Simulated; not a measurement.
# HfO₂: a line through an energy map, part 2 of 2

Aim: follow the energy of HfO2 (Fm-3m, No. 225; 3 atoms in the cell) along one coordinate, normal strain along y, with the other held at normal strain along x = −2 %.

DFT PBEsol, scalar-relativistic, plane waves, PAW.

## Step 7: Point (−2 %, 2 %)

Input file input.yaml:

```yaml
crystal:
  lattice:
    - [0.0, 2.5721283638, 2.5216944743]
    - [2.4712605848, 0.0, 2.5216944743]
    - [2.4712605848, 2.5721283638, 0.0]
  atoms:
    - { symbol: Hf, position: [0.0, 0.0, 0.0] }
    - { symbol: O, position: [0.25, 0.25, 0.25] }
    - { symbol: O, position: [0.75, 0.75, 0.75] }
basis:
  ecutwfc: 520.0
kpoints:
  mp_grid: { grid: [8, 8, 8] }
hamiltonian:
  xc: pbesol
scf:
  occupations: { method: gaussian, width: 0.05 }
output:
  forces: true
  stress: true
  eigenvalues: true
  write_density: true
  write_potential: true
  elf: true
  volumetric_format: npy
```

Run with:

```
$ dft run input.yaml --threads 1 --pin off --max-ram 2048MiB --backend cpu --events-out ev --progress --plain --runs-dir out
```

Output, cut to the lines that bear on the results:

```text
[...]
SCF converged after 6 iterations
Free energy (F): -16725.050778 eV
[...]
E sigma→0 (E₀):  -16725.050778 eV
Fermi energy:    18.145085 eV
[...]
--- Forces (eV/Å), atoms counted from 1 ---
  atom   1  Hf     0.00000000     0.00000000    -0.00000000
  atom   2  O     -0.00000000     0.00000000    -0.00000000
  atom   3  O      0.00000000     0.00000000     0.00000000
[...]
--- Stress (GPa, compression-positive) ---
        9.582007       0.000000      -0.000000
        0.000000      -9.198150      -0.000000
       -0.000000      -0.000000       0.153462
  P = ⅓ Tr σ = 0.1791 GPa (1.791 kbar)
--- Band table (eV; the first three rows and the last of 95) ---
  k-point 0: bands = ["-44.6684", "-13.2381", "-13.2259", "-13.2136", "-2.5921", "0.4086", "5.4253", "5.4262", "5.4286", "5.4975", "5.4983", "5.4987", "5.7198", "10.6654", "10.7002", "10.7185", "15.3507", "15.6089", "15.8886", "19.8183", "20.2033", "22.0318", "26.8030"]
[...]
```

Wall time 2.4 s (1 thread of AMD EPYC 9R45 (Zen 5), shared host); peak memory 0.44 GiB.

The maps below are laid out on this run's own conventional cell (a, b, c = 4.943, 5.043, 5.144 Å).

Density in a lattice plane of the grid's cell (edges 4.94 and 5.14 Å, at 0.250 of the third edge), which holds O.

Ten even steps from ' ' (0.15 e/Å³) to '@' (7.12 e/Å³):
```
                                                
            ..                      ..          
        ..------..              ..------..      
      ..==**%%**==..          ..==**%%**==..    
      ::++%%@@%%++::          ::++%%@@%%++::    
      ..==**%%**==..          ..==**%%**==..    
        ..------..              ..------..      
            ..                      ..          
                                                
                                                
                                                
            ..                      ..          
        ..------..              ..------..      
      ..==**%%**==..          ..==**%%**==..    
      ::++%%@@%%++::          ::++%%@@%%++::    
      ..==**%%**==..          ..==**%%**==..    
        ..------..              ..------..      
            ..                      ..          
                                                
                                                
```
Columns run along the first of these edges and rows up along the second, over one cell in 24 and 20 even steps from the bottom left corner. Atoms in the plane (fractional): O at (0.25, 0.75), O at (0.75, 0.25), O at (0.25, 0.25), O at (0.75, 0.75).

ELF in the same plane.

Ten even steps from ' ' (0.04) to '@' (0.81):
```
      ..::------::..          ..::------::..    
    ::++##%%%%%%##++::      ::++##%%%%%%##++::  
  ..++%%@@@@@@@@@@%%++..  ..++%%@@@@@@@@@@%%++..
  ::##@@@@%%##%%@@@@##::  ::##@@@@%%##%%@@@@##::
  ::##@@@@**==**@@@@##::  ::##@@@@**==**@@@@##::
  ::##@@@@%%##%%@@@@##::  ::##@@@@%%##%%@@@@##::
  ..++%%@@@@@@@@@@%%++..  ..++%%@@@@@@@@@@%%++..
    ::++##%%%%%%##++::      ::++##%%%%%%##++::  
      ..::------::..          ..::------::..    
                                                
      ..::------::..          ..::------::..    
    ::++##%%%%%%##++::      ::++##%%%%%%##++::  
  ..++%%@@@@@@@@@@%%++..  ..++%%@@@@@@@@@@%%++..
  ::##@@@@%%##%%@@@@##::  ::##@@@@%%##%%@@@@##::
  ::##@@@@**==**@@@@##::  ::##@@@@**==**@@@@##::
  ::##@@@@%%##%%@@@@##::  ::##@@@@%%##%%@@@@##::
  ..++%%@@@@@@@@@@%%++..  ..++%%@@@@@@@@@@%%++..
    ::++##%%%%%%##++::      ::++##%%%%%%##++::  
      ..::------::..          ..::------::..    
                                                
```
Columns run along the first of these edges and rows up along the second, over one cell in 24 and 20 even steps from the bottom left corner. Atoms in the plane (fractional): O at (0.25, 0.75), O at (0.75, 0.25), O at (0.25, 0.25), O at (0.75, 0.75).

Both are smooth fields of the valence electrons: close to the nuclei they are not physical.

Maxima of ELF outside the ion cores: 0.84 in the shell around O, 0.6 Å from O.

On the map this point reads 12.5 meV/atom.

## Step 8: Variant: hubbard.sites [{species: Hf, l: d, u_eff: 6.0}], hubbard.double_counting fll, lower_state_search light, chi_scale 0.1

input.yaml, as its differences from that of step 7:

```diff
@@ -15,11 +15,10 @@
   xc: pbesol
+  hubbard: { sites: [{ species: Hf, l: d, u_eff: 6.0 }], double_counting: fll }
 scf:
   occupations: { method: gaussian, width: 0.05 }
+  lower_state_search: light
+  initial_density: { chi_scale: 0.1 }
 output:
   forces: true
+  eigenvalues: true
   stress: true
-  eigenvalues: true
-  write_density: true
-  write_potential: true
-  elf: true
-  volumetric_format: npy
```

Run with:

```
$ dft run input.yaml --threads 1 --pin off --max-ram 2048MiB --backend cpu --events-out ev --progress --plain --runs-dir out
```

Output, cut to the lines that bear on the results:

```text
Warning: RAYON_NUM_THREADS=1 ignored (pool sized by the plan → 1); use --threads N
Hf: projections on atomic orbitals take those of the free atom [Kr 4d10] 4f14 5s2 5p6 5d2 6s2, of charge +0.00 (hamiltonian.pseudopotentials.projection_atoms); the dataset's partial waves leave at most 4.9e-5 of an orbital's norm unspanned inside its sphere
O: projections on atomic orbitals take those of the free atom [He] 2s2 2p4, of charge +0.00 (hamiltonian.pseudopotentials.projection_atoms); the dataset's partial waves leave at most 1.9e-8 of an orbital's norm unspanned inside its sphere
[...]
Pseudopotentials: kind: paw
Pseudopotential: Hf, paw, valence charge 26, recommended cutoff 420 eV (normal), Hf.paw
Pseudopotential: O, paw, valence charge 6, recommended cutoff 420 eV (normal), O.paw
Functional definition: PBEsol
[...]
Crystal: 3 atoms, lattice volume = 32.058 Å³
[...]
k-points: 95 of 512
[...]
SCF iter   1: F=—  HF=-16720.497523 eV  |F-HF|=—  |Δ(HF+E_count)|=         —  Δρ=7.63e-2  dr2=1.29e0  ethr=3.10e-3  ⟨swp⟩=4.4  Hψ=8036  notcnv=0
[...]
SCF iter   8: F=-16720.273306 eV  HF=-16720.273306 eV  |F-HF|=1.67e-10  |Δ(HF+E_count)|=   3.24e-7  Δρ=6.50e-6  dr2=5.26e-9  ethr=2.63e-10  ⟨swp⟩=3.5  Hψ=10277  notcnv=0
[...]
SCF converged after 8 iterations
Free energy (F): -16720.273306 eV
[...]
E sigma→0 (E₀):  -16720.273306 eV
Fermi energy:    19.247155 eV
[...]
--- Forces (eV/Å), atoms counted from 1 ---
  atom   1  Hf     0.00000000     0.00000000    -0.00000000
  atom   2  O      0.00000000     0.00000000    -0.00000000
  atom   3  O     -0.00000000     0.00000000     0.00000000
[...]
--- Stress (GPa, compression-positive) ---
       19.306721       0.000000      -0.000000
        0.000000       0.519776      -0.000000
       -0.000000      -0.000000       9.898928
  P = ⅓ Tr σ = 9.9085 GPa (99.085 kbar)
--- Band table (eV; the first three rows and the last of 95) ---
[... band rows left out ...]
[...]
Occupation matrices written to <dir>
```

Run time: 3.5 s. Hardware: 1 thread of AMD EPYC 9R45 (Zen 5), shared host; peak memory 0.49 GiB.

| run | ending | energy change | pressure (GPa) | gap (eV) | force (eV/Å) | cycles | time |
| --- | --- | --- | --- | --- | --- | --- | --- |
| step 7 | converged | 0 | 0.2 | 3.35 | 0.00 | 6 | 2.4 s |
| variant | converged | +1.59 eV/atom (U changed: no physical gain or loss) | 9.9 | 4.51 | 0.00 | 8 | 3.5 s |

The U term adds an energy of its own, so the shift says nothing about which run is better.

## Step 9: The run at (−2 %, 3 %)

input.yaml, as its differences from that of step 7:

```diff
@@ -2,5 +2,5 @@
   lattice:
-    - [0.0, 2.5721283638, 2.5216944743]
+    - [0.0, 2.5973453085, 2.5216944743]
     - [2.4712605848, 0.0, 2.5216944743]
-    - [2.4712605848, 2.5721283638, 0.0]
+    - [2.4712605848, 2.5973453085, 0.0]
   atoms:
@@ -21,5 +21 @@
   eigenvalues: true
-  write_density: true
-  write_potential: true
-  elf: true
-  volumetric_format: npy
```

Run with:

```
$ dft run input.yaml --threads 1 --pin off --max-ram 2048MiB --backend cpu --events-out ev --progress --plain --runs-dir out
```

Output:

```text
[... 31 lines left out ...]
SCF 1 converged in 6 iterations: F = -16725.027354 eV  dr2 = 8.29e-9
SCF converged after 6 iterations
Free energy (F): -16725.027354 eV
Harris-Foulkes:  -16725.027354 eV  (|F-HF|=5.53e-9)
Internal energy: -16725.027354 eV  (E = F + TS)
E sigma→0 (E₀):  -16725.027354 eV
Fermi energy:    17.914158 eV
--- Per-component energies (eV) ---
  E_band       = 54.047674
  E_kinetic    = 770.529191
  E_local      = -5718.814273  (includes V_loc(G=0)·N_el)
  E_nonlocal   = -1140.268580
  E_hartree    = 2622.156941
  E_xc         = -443.374507
  E_vxc        = -453.065628  (∫ρ·V_xc dr)
  E_paw        = -7111.187631  (= ΣΔE_a)
  E_vpaw       = 1351.348904  (= ΣTr[D̂ρ^β])
  E_aug_tail   = 0.001551  (compensation charges beyond the density's cutoff)
  E_ewald      = -5705.391714
  E_core_change = 1.321667  (= ΣΔE_core)
  E_smearing   = -0.000000  (= −TS)
  E_closure    = -0.000000  (closes the sum)
  Σ components = -16725.027354   (vs F -16725.027354, Δ=0.00e0)
--- Forces (eV/Å), atoms counted from 1 ---
  atom   1  Hf     0.00000000     0.00000000     0.00000000
  atom   2  O      0.00000000     0.00000000     0.00000000
  atom   3  O      0.00000000     0.00000000     0.00000000
  max |Σ_I F_I| component: 0.00e0 eV/Å
--- Stress (GPa, compression-positive) ---
        8.471490       0.000000       0.000000
        0.000000     -14.646494       0.000000
        0.000000       0.000000      -0.825969
  P = ⅓ Tr σ = -2.3337 GPa (-23.337 kbar)
--- Band table (eV; the first three rows and the last of 95) ---
  k-point 0: bands = ["-44.9152", "-13.4817", "-13.4691", "-13.4502", "-2.7282", "0.2344", "5.1733", "5.1742", "5.1782", "5.2437", "5.2448", "5.2451", "5.4609", "10.5308", "10.5674", "10.5918", "15.0781", "15.4593", "15.7396", "19.5167", "20.0262", "21.7922", "26.4524"]
  k-point 1: bands = ["-44.9130", "-13.5426", "-13.4817", "-13.4650", "-2.5144", "0.0853", "5.1762", "5.1776", "5.1824", "5.2378", "5.2392", "5.2447", "5.4113", "10.7089", "10.7286", "11.0078", "14.7296", "15.1019", "15.3786", "19.8671", "20.2965", "22.3842", "25.7784"]
  k-point 2: bands = ["-44.9077", "-13.7092", "-13.4981", "-13.4880", "-2.0098", "-0.2182", "5.1824", "5.1847", "5.1946", "5.2253", "5.2286", "5.2451", "5.3255", "11.0764", "11.1232", "12.0145", "13.9547", "14.5040", "14.7511", "20.4401", "20.6443", "22.9904", "25.2275"]
  k-point 94: bands = ["-44.8950", "-13.9594", "-13.6343", "-13.5643", "-0.9449", "-0.5094", "5.1877", "5.2042", "5.2064", "5.2120", "5.2175", "5.2225", "5.2643", "9.3854", "12.3574", "12.6690", "13.9791", "14.8764", "16.0921", "19.6179", "21.5823", "22.7308", "24.0557"]
```

Wall time 1.6 s (1 thread of AMD EPYC 9R45 (Zen 5), shared host); peak memory 0.43 GiB.

That is 20.3 meV/atom from the zero.

## Step 10: Grid point (−2 %, 4 %)

input.yaml, as its differences from that of step 9:

```diff
@@ -2,5 +2,5 @@
   lattice:
-    - [0.0, 2.5973453085, 2.5216944743]
+    - [0.0, 2.6225622533, 2.5216944743]
     - [2.4712605848, 0.0, 2.5216944743]
-    - [2.4712605848, 2.5973453085, 0.0]
+    - [2.4712605848, 2.6225622533, 0.0]
   atoms:
```

Run with:

```
$ dft run input.yaml --threads 1 --pin off --max-ram 2048MiB --backend cpu --events-out ev --progress --plain --runs-dir out
```

Output, cut to the lines that bear on the results:

```text
[...]
SCF converged after 6 iterations
Free energy (F): -16724.993457 eV
[...]
E sigma→0 (E₀):  -16724.993457 eV
Fermi energy:    17.683797 eV
[...]
--- Forces (eV/Å), atoms counted from 1 ---
  atom   1  Hf     0.00000000     0.00000000     0.00000000
  atom   2  O      0.00000000     0.00000000     0.00000000
  atom   3  O      0.00000000     0.00000000     0.00000000
[...]
--- Stress (GPa, compression-positive) ---
        7.453542       0.000000       0.000000
        0.000000     -19.877706       0.000000
        0.000000       0.000000      -1.714833
  P = ⅓ Tr σ = -4.7130 GPa (-47.130 kbar)
--- Band table (eV; the first three rows and the last of 95) ---
  k-point 0: bands = ["-45.1585", "-13.7220", "-13.7091", "-13.6830", "-2.8610", "0.0656", "4.9248", "4.9255", "4.9314", "4.9935", "4.9951", "4.9953", "5.2058", "10.4008", "10.4393", "10.4680", "14.8133", "15.3136", "15.5944", "19.2114", "19.8529", "21.5637", "26.1033"]
[...]
```

It took 1.7 s on 1 thread of AMD EPYC 9R45 (Zen 5), shared host; peak memory 0.43 GiB.

Energy on the map's scale: 31.6 meV/atom.

## Step 11: Results

What follows sums up all 2 parts.

| normal strain along y (%) | step | energy (meV/atom) | slope (meV/atom per %) | pressure (GPa) | band gap on the k-mesh (eV) |
| --- | --- | --- | --- | --- | --- |
| −4 | – | 47.8 | −18.9 | 18.5 | 3.41 |
| −3 | – | 31.3 | −14.2 | 15.0 | 3.54 |
| −2 | 3 | 19.2 | −9.8 | 11.7 | 3.66 |
| −1 | 4 | 11.5 | −5.6 | 8.6 | 3.63 |
| 0 | 5 | 8.0 | −1.6 | 5.6 | 3.57 |
| 1 | 6 | 8.3 | 2.3 | 2.8 | 3.47 |
| 2 | 7 | 12.5 | 6.0 | 0.2 | 3.35 |
| 3 | 9 | 20.3 | 9.6 | −2.3 | 3.21 |
| 4 | 10 | 31.6 | 13.0 | −4.7 | 3.06 |

Energies count from the relaxed crystal. Rows without a step come from runs not printed here or follow by symmetry. Slopes come from the forces (and the stress, where the cell changes), not from differences of energies.

```
                                                                                                                                                    run                                                                                              outcome
step 8, run with hubbard.sites [{species: Hf, l: d, u_eff: 6.0}], hubbard.double_counting fll, lower_state_search light, chi_scale 0.1 (against step 7)  +1.59 eV/atom; the pressure goes from 0.2 to 9.9 GPa; the gap on the mesh goes from 3.35 to 4.51 eV
```

What this shows: The lowest point of the line is at 0 %, 8.0 meV/atom from the zero. Energies and slopes round the minimum, fitted together, put the minimum at 0.4 %, with a curvature of about 3.9 meV/atom per %². Divided by the reference volume, that is a stiffness of about 580 GPa for this pattern of strain. The highest point computed, at −4 %, lies 39.8 meV/atom above the lowest. This is one cut through a surface in two coordinates; the map's lowest point lies off it. These runs have no spin-orbit coupling; with Hf it would split and shift bands.
